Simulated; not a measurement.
# CH4ClFOSi: one molecule under many settings, part 2 of 2

Gaussian basis; the settings change from run to run.

### Step 7. r2SCANh/ANO-RCC-VTZP

This run has atoms shaken by 0.08 Å, high accuracy.

Contents of in.yaml:

```yaml
crystal:
  periodic: [false, false, false]
  atoms:
    - {symbol: O, position_ang: [-0.788273, 0.103839, 1.479863]}
    - {symbol: C, position_ang: [-0.547799, 0.324533, 0.064233]}
    - {symbol: F, position_ang: [-1.573330, -0.324513, -0.841316]}
    - {symbol: Si, position_ang: [0.956625, -0.546762, -0.571871]}
    - {symbol: Cl, position_ang: [-0.552823, 1.855746, -0.214136]}
    - {symbol: H, position_ang: [-1.548610, 0.472644, 1.619945]}
    - {symbol: H, position_ang: [1.302920, -0.200443, -1.854738]}
    - {symbol: H, position_ang: [0.947269, -1.836445, -0.176011]}
    - {symbol: H, position_ang: [2.106299, 0.247639, 0.408620]}
basis:
  gaussian: {orbitals: ANO-RCC-VTZP}
hamiltonian: {xc: {name: r2SCANh}}
accuracy: high
```

Command:

```bash
$ dft run in.yaml --threads 4 --pin off --events-out ev --progress --plain --max-ram 10444MiB
```

What it wrote:

```text
Functional definition: r2SCANh
  name "r2SCANh"
  cite "Bursch, Neugebauer, Ehlert & Grimme, J. Chem. Phys. 156, 134105 (2022) doi:10.1063/5.0086040"
  cite "Furness, Kaplan, Ning, Perdew & Sun, J. Phys. Chem. Lett. 11, 8208 (2020) doi:10.1021/acs.jpclett.0c02405"
  cite "Furness, Kaplan, Ning, Perdew & Sun, J. Phys. Chem. Lett. 11, 9248 (2020) doi:10.1021/acs.jpclett.0c03077"
  parent r2scan
  parameter a = 0.1
  parameter k0 = 0.174
  parameter k1 = 0.065
  parameter a1 = 4.9479
  exchange = (1 - a)*r2scan_x(k0 = k0, k1 = k1, a1 = a1) + a*exact_x
  correlation = r2scan_c
4098 factors; integrals over basis functions are off by at most 3.6e-9 eV
mean field evaluation 1: about -26317.0652 eV, gradient 5.5e1 eV
mean field evaluation 2: about -26308.0210 eV, gradient 8.9e1 eV
mean field evaluation 4: about -26322.0258 eV, gradient 5.9e0 eV
mean field evaluation 8: about -26322.1917 eV, gradient 2.5e-1 eV
mean field evaluation 16: about -26322.1918 eV, gradient 3.8e-5 eV
mean field -26322.19183474 eV, -967.3227081043 hartree, gradient 3.5e-8 eV, S^2 0.000000; 0 other end points of the search recorded, 0 dependent functions left out
reference -26322.19183676 eV, -967.3227081785 hartree; 29, 29 occupied and 185, 185 virtual orbitals, 4098 factors
Total energy: -26322.19183676 eV, -967.3227081785 hartree
Relativity: scalar
```

Run time: 52 s. Hardware: 4 threads of AMD EPYC 7B13, shared host; peak memory 1.7 GiB.

### Step 8. r2SCAN0/aug-pcseg-2

This run has multiplicity 3, a grid of angular degree 11, D3(BJ) with three-body dispersion.

Contents of in.yaml:

```yaml
crystal:
  periodic: [false, false, false]
  atoms:
    - {symbol: O, position_ang: [-0.860832, 0.029986, 1.389123]}
    - {symbol: C, position_ang: [-0.609848, 0.257790, 0.080816]}
    - {symbol: F, position_ang: [-1.639993, -0.219880, -0.687337]}
    - {symbol: Si, position_ang: [1.061865, -0.523839, -0.450596]}
    - {symbol: Cl, position_ang: [-0.544174, 2.040255, -0.266627]}
    - {symbol: H, position_ang: [-1.669499, 0.492183, 1.650034]}
    - {symbol: H, position_ang: [1.230760, -0.250641, -1.894940]}
    - {symbol: H, position_ang: [0.988164, -1.981606, -0.188946]}
    - {symbol: H, position_ang: [2.132156, 0.109554, 0.351375]}
basis:
  gaussian: {orbitals: aug-pcseg-2, final_grid: {core_spheres: 5, valence_spheres: 4, degree: 11}}
magnetization: {spin_polarized: true, initial_magnetization: 2}
hamiltonian: {xc: {name: r2SCAN0}, dispersion: d3bjatm}
```

The command is unchanged.

What it wrote:

```text
Functional definition: r2SCAN0
  name "r2SCAN0"
  cite "Bursch, Neugebauer, Ehlert & Grimme, J. Chem. Phys. 156, 134105 (2022) doi:10.1063/5.0086040"
  cite "Furness, Kaplan, Ning, Perdew & Sun, J. Phys. Chem. Lett. 11, 8208 (2020) doi:10.1021/acs.jpclett.0c02405"
  cite "Furness, Kaplan, Ning, Perdew & Sun, J. Phys. Chem. Lett. 11, 9248 (2020) doi:10.1021/acs.jpclett.0c03077"
  parent r2scan
  parameter a = 0.25
  parameter k0 = 0.174
  parameter k1 = 0.065
  parameter a1 = 4.9479
  exchange = (1 - a)*r2scan_x(k0 = k0, k1 = k1, a1 = a1) + a*exact_x
  correlation = r2scan_c
1527 factors; their error is unknown
mean field evaluation 1: about -26252.6040 eV, gradient 3.5e1 eV
mean field evaluation 2: about -26233.7894 eV, gradient 7.2e1 eV
mean field evaluation 4: about -26257.5105 eV, gradient 6.1e0 eV
mean field evaluation 8: about -26257.7491 eV, gradient 3.1e-1 eV
mean field evaluation 16: about -26257.9227 eV, gradient 2.2e-2 eV
mean field evaluation 32: about -26257.9227 eV, gradient 2.0e-4 eV
mean field -26257.92273760 eV, -964.9608623476 hartree, gradient 1.2e-5 eV, S^2 2.012840; 4 other end points of the search recorded, 0 dependent functions left out
reference -26257.92277601 eV, -964.9608637591 hartree; 30, 28 occupied and 300, 302 virtual orbitals, 1527 factors
Total energy: -26257.98650529 eV, -964.9632057668 hartree
```

Run time: 29 s. Hardware: 4 threads of AMD EPYC 7B13, shared host; peak memory 1.9 GiB.

⟨S²⟩ 2.013.

### Step 9. B3LYP5/aug-cc-pVTZ

in.yaml: that of step 8 with these lines changed.

```diff
@@ -13,4 +13,3 @@
 basis:
-  gaussian: {orbitals: aug-pcseg-2, final_grid: {core_spheres: 5, valence_spheres: 4, degree: 11}}
-magnetization: {spin_polarized: true, initial_magnetization: 2}
-hamiltonian: {xc: {name: r2SCAN0}, dispersion: d3bjatm}
+  gaussian: {orbitals: aug-cc-pVTZ}
+hamiltonian: {xc: {name: B3LYP5}}
```

The command is unchanged.

What it wrote:

```text
Functional definition: B3LYP5
  name "B3LYP5"
  cite "Stephens, Devlin, Chabalowski & Frisch, J. Phys. Chem. 98, 11623 (1994) doi:10.1021/j100096a001"
  cite "Becke, Phys. Rev. A 38, 3098 (1988) doi:10.1103/PhysRevA.38.3098"
  cite "Lee, Yang & Parr, Phys. Rev. B 37, 785 (1988) doi:10.1103/PhysRevB.37.785"
  cite "Vosko, Wilk & Nusair, Can. J. Phys. 58, 1200 (1980) doi:10.1139/p80-159"
  parameter a0 = 0.2
  parameter ax = 0.72
  parameter ac = 0.81
  exchange = (1 - a0 - ax)*slater_x + ax*b88_x + a0*exact_x
  correlation = (1 - ac)*vwn5_c + ac*lyp_c
1586 factors; their error is unknown
mean field evaluation 1: about -26259.9009 eV, gradient 5.3e1 eV
mean field evaluation 2: about -26252.4453 eV, gradient 8.4e1 eV
mean field evaluation 4: about -26264.3320 eV, gradient 4.2e0 eV
mean field evaluation 8: about -26264.3582 eV, gradient 4.3e-2 eV
mean field evaluation 16: about -26264.3934 eV, gradient 3.5e-5 eV
mean field -26264.39336664 eV, -965.1986535787 hartree, gradient 3.5e-5 eV, S^2 0.000000; 0 other end points of the search recorded, 0 dependent functions left out
reference -26264.39366836 eV, -965.1986646668 hartree; 29, 29 occupied and 301, 301 virtual orbitals, 1586 factors
Total energy: -26264.39366836 eV, -965.1986646668 hartree
```

Wall time 4.5 s (4 threads of AMD EPYC 7B13, shared host); peak memory 0.9 GiB.

### Step 10. LC-wPBE/cc-pVDZ

Set apart from the defaults: high accuracy.

in.yaml: that of step 9 with these lines changed.

```diff
@@ -13,3 +13,5 @@
 basis:
-  gaussian: {orbitals: aug-cc-pVTZ}
-hamiltonian: {xc: {name: B3LYP5}}
+  gaussian: {orbitals: cc-pVDZ}
+hamiltonian: {xc: {name: LC-wPBE}}
+accuracy: high
+output: {forces: true}
```

Same command.

What it wrote:

```text
Functional definition: LC-wPBE
  name "LC-wPBE"
  cite "Vydrov & Scuseria, J. Chem. Phys. 125, 234109 (2006) doi:10.1063/1.2409292"
  cite "Heyd & Scuseria, J. Chem. Phys. 120, 7274 (2004) doi:10.1063/1.1668634"
  cite "Ernzerhof & Perdew, J. Chem. Phys. 109, 3313 (1998) doi:10.1063/1.476928"
  cite "Perdew, Burke & Ernzerhof, Phys. Rev. Lett. 77, 3865 (1996) doi:10.1103/PhysRevLett.77.3865"
  parent pbe
  parameter omega = 0.4/bohr
  exchange = pbe_x_sr(omega) + exact_x_lr(omega)
  correlation = pbe_c
2306 factors; integrals over basis functions are off by at most 4.0e-9 eV
546 factors; integrals over basis functions are off by at most 2.7e-9 eV
mean field evaluation 1: about -26253.7834 eV, gradient 4.2e1 eV
mean field evaluation 2: about -26254.1735 eV, gradient 4.2e1 eV
mean field evaluation 4: about -26256.9855 eV, gradient 8.2e-1 eV
mean field evaluation 8: about -26256.9940 eV, gradient 1.2e-1 eV
mean field evaluation 16: about -26256.9940 eV, gradient 4.5e-5 eV
mean field -26256.99401278 eV, -964.9267323398 hartree, gradient 6.8e-9 eV, S^2 0.000000; 0 other end points of the search recorded, 0 dependent functions left out
the calculation of the forces begins
reference -26256.99401278 eV, -964.9267323398 hartree; 29, 29 occupied and 69, 69 virtual orbitals, 2306 factors
Total energy: -26256.99401278 eV, -964.9267323398 hartree
Atom 0 at    -0.860832     0.029986     1.389123 Å, force     0.252736    -0.145674     0.121272 eV/Å
Atom 1 at    -0.609848     0.257790     0.080816 Å, force    -0.000062     0.184293    -0.059770 eV/Å
Atom 2 at    -1.639993    -0.219880    -0.687337 Å, force    -0.039153    -0.053492    -0.078390 eV/Å
Atom 3 at     1.061865    -0.523839    -0.450596 Å, force    -0.159202     0.016002     0.064696 eV/Å
Atom 4 at    -0.544174     2.040255    -0.266627 Å, force    -0.028158    -0.044516     0.037195 eV/Å
Atom 5 at    -1.669499     0.492183     1.650034 Å, force    -0.173867     0.107394    -0.030250 eV/Å
Atom 6 at     1.230760    -0.250641    -1.894940 Å, force     0.029514     0.020036    -0.152973 eV/Å
Atom 7 at     0.988164    -1.981606    -0.188946 Å, force    -0.004343    -0.142527     0.019606 eV/Å
Atom 8 at     2.132156     0.109554     0.351375 Å, force     0.122534     0.058484     0.078613 eV/Å
Dipole moment:     0.032224    -0.114219     0.166171 e Å
```

Wall time 3.4 s (4 threads of AMD EPYC 7B13, shared host).

Largest force 0.316 eV/Å, dipole 0.98 D.

### Step 11. All runs side by side

```
                level  charge  multiplicity              geometry  functions  energy (eV)   time
rPW86-PBE/aug-cc-pVDZ       0             1               relaxed        159   -26289.884  1.9 s
    CCSD(T)/6-31++G**       0             1               relaxed        127   -26223.177  7.5 s
       PBEsol/cc-pVTZ       1             2  shaken, point charge        214   -26187.960  9.5 s
  CCSD(T)/aug-cc-pVDZ       0             1                scaled        159   -26225.546   89 s
        wB97X/cc-pVDZ       0             1               relaxed         98   -26264.770  2.6 s
 r2SCANh/ANO-RCC-VTZP       0             1                shaken        214   -26322.192   52 s
  r2SCAN0/aug-pcseg-2       0             3               relaxed        330   -26257.987   29 s
   B3LYP5/aug-cc-pVTZ       0             1               relaxed        330   -26264.394  4.5 s
      LC-wPBE/cc-pVDZ       0             1               relaxed         98   -26256.994  3.4 s
```

### Step 12. What came out

The summary covers parts 1 to 2.

| quantity | value |
| --- | --- |
| runs | 9 |
| quickest | rPW86-PBE/aug-cc-pVDZ, 1.9 s |
| slowest | CCSD(T)/aug-cc-pVDZ, 89 s |
| spread of total energies, same state and geometry | 66.7 eV |
| dipole, same state and geometry | 0.98 to 0.99 D |

What this shows: Run time spans a factor of 48, from rPW86-PBE/aug-cc-pVDZ to CCSD(T)/aug-cc-pVDZ. The jobs differ in tasks and options as well as level. At the PBE0-D4/def2-TZVP geometry and in the same state, the sound runs without point charges leave forces up to 0.34 eV/Å (wB97X/cc-pVDZ).
